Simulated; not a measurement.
# Si: scans of the energy surface, part 4 of 4

Aim: for Si, relax the cell, break the symmetry and see whether a relaxation comes back and disturb the structure and relax it again.

DFT LDA, scalar-relativistic, plane waves, PAW.

### Step 12. The disturbed cell, one point

The input, input.yaml:

```yaml
crystal:
  lattice:
    - [0.0164539388, 0.0010790196, -3.8683272736]
    - [-0.0326780008, -6.5927935369, 0.001866591]
    - [-6.5759003907, -0.0326780008, 0.0284635941]
  atoms:
    - { symbol: Si, position: [0.5049368121, 0.2988529183, 0.3185529928] }
    - { symbol: Si, position: [0.0006585209, 0.8274577901, 0.8221325844] }
    - { symbol: Si, position: [0.9962888147, 0.1834837848, 0.155574177] }
    - { symbol: Si, position: [0.4797096644, 0.6548373709, 0.6712922857] }
    - { symbol: Si, position: [-0.0083087869, 0.813707226, 0.1906367497] }
    - { symbol: Si, position: [0.5270992102, 0.3280171478, 0.673928605] }
    - { symbol: Si, position: [0.0023474015, 0.1856038011, 0.8333667453] }
    - { symbol: Si, position: [0.4972683631, 0.708039961, 0.3345158601] }
basis:
  ecutwfc: 420
kpoints:
  mp_grid: { grid: [10, 6, 6] }
hamiltonian:
  xc: lda
scf:
  occupations: { method: gaussian, width: 0.03 }
output:
  forces: true
  stress: true
  eigenvalues: true
  write_density: true
  write_potential: true
  elf: true
  volumetric_format: npy
```

Launch:

```
> dft run input.yaml --threads 1 --pin off --max-ram 2560MiB --backend cpu --events-out ev --progress --plain --runs-dir out
```

The log of the run:

```text
Warning: RAYON_NUM_THREADS=1 ignored (pool sized by the plan → 1); use --threads N
Engine: dft, x86_64-unknown-linux-gnu
Pseudopotentials: kind: paw
Pseudopotential: Si, paw, valence charge 4, recommended cutoff 420 eV (normal), Si.paw
Functional definition: SPW92
  exchange = slater_x
  correlation = pw_c
Crystal: 8 atoms, lattice volume = 167.699 Å³
Basis set: ecut = 420 eV, 3273 PW (Γ)
Bands: 24, of which v1, the nominal top of the filled ones, is band 16 counted from 1 (15 counted from 0)
Symmetry: 1 space group operations
Space group: P1 (ITA 1), of the structure as read, at distance tolerance 5.5e-5 Å
k-points: 184 of 360 (time reversal used)
Non-local potential: Si, projectors of the file, l = 0: 2, l = 1: 2, l = 2: 2
PAW form: soft (Blöchl's): semilocal exchange-correlation on the pseudo side does not see the compensation charge
PAW frozen core: Si, regenerated for the run's functional, and the local potential with it (the file was generated under x = pbe(κ = 0.804, μ = 0.2195149727645171), c = pbe(β = 0.06672455060314922))
PAW one-centre angular grid: Si, 110 points (default); XC on 64 Gauss nodes
Initial density: superposition of atomic densities (neutral atoms: chi_scale 0, normalization atom), corrected by the library's trained network
Initial wavefunctions: pseudopotential atomic-orbital guess
Functional: x = slater, c = lda
SCF iter   1: F=—  HF=-4866.961341 eV  |F-HF|=—  |Δ(HF+E_count)|=         —  Δρ=3.60e-3  dr2=1.83e-2  ethr=1.77e-3  ⟨swp⟩=7.6  Hψ=27041  notcnv=0  defer=45
preconditioner: auto → Kerker (q_TF=auto, 2.070 Å⁻¹)  [metal: Δε(μ)=0.013 eV  Ē_g=7.646 eV  σ=0.030 eV  W_gap=0.24  n_scr=22 (ndim 8)  ℏωp=16.2 eV  f_vac=0.000  D(μ)=0.81/eV (n_scr^D=0)]
SCF iter   2: F=—  HF=-4866.958449 eV  |F-HF|=—  |Δ(HF+E_count)|=   2.89e-3  Δρ=2.08e-3  dr2=6.32e-3  ethr=5.73e-5  ⟨swp⟩=1.8  Hψ=7001  notcnv=0  defer=282
SCF iter   3: F=—  HF=-4866.956692 eV  |F-HF|=—  |Δ(HF+E_count)|=   1.76e-3  Δρ=1.90e-4  dr2=1.00e-4  ethr=1.98e-5  ⟨swp⟩=2.9  Hψ=7317  notcnv=0  defer=282
SCF iter   4: F=—  HF=-4866.956677 eV  |F-HF|=—  |Δ(HF+E_count)|=   1.50e-5  Δρ=6.62e-5  dr2=1.81e-5  ethr=3.13e-7  ⟨swp⟩=2.0  Hψ=6412  notcnv=0  defer=282
SCF iter   5: F=—  HF=-4866.956677 eV  |F-HF|=—  |Δ(HF+E_count)|=   3.13e-7  Δρ=1.80e-5  dr2=2.27e-6  ethr=5.65e-8  ⟨swp⟩=2.0  Hψ=5877  notcnv=0  defer=282
SCF iter   6: F=—  HF=-4866.956677 eV  |F-HF|=—  |Δ(HF+E_count)|=   3.78e-7  Δρ=5.35e-6  dr2=1.85e-7  ethr=7.09e-9  ⟨swp⟩=2.6  Hψ=6286  notcnv=0  defer=282
```

It took 2.6 min on 1 thread of Intel Xeon at 2.50GHz (Skylake/Cascade Lake), shared host.

The run hit its time limit, so its numbers aren't used.

### Step 13. Outcome

The summary covers parts 1 to 4. Changes of volume or cell count from the first structure of part 1.

```
                                                                           quantity                                                                      value
                                                        relaxed cell (conventional)  a = 6.603 Å, b = 6.603 Å, c = 3.817 Å, α = 90.00°, β = 90.00°, γ = 90.00°
                                                               space group (0.01 Å)                                                           I4/mmm (No. 139)
                                                                             volume                                                              20.80 Å³/atom
                  cost of the disturbance (test of stability by relaxation, step 4)                                                             428.6 meV/atom
end of the relaxation, from the reference (test of stability by relaxation, step 4)                                                              -0.0 meV/atom
                        final space group (test of stability by relaxation, step 4)                                I4/mmm (tolerance 0.05 Å; reference I4/mmm)
                            volume change (test of stability by relaxation, step 4)                                                                    -0.01 %
```

In words: The cell shrank by 2.2 % in volume on relaxing. Test of stability by relaxation, step 4: the relaxation returns to the undisturbed structure, within 1.5 meV/atom: a sign of a true local minimum against this disturbance. Symmetry broken, then relaxed, step 11: this part did not finish, so it gives no result.
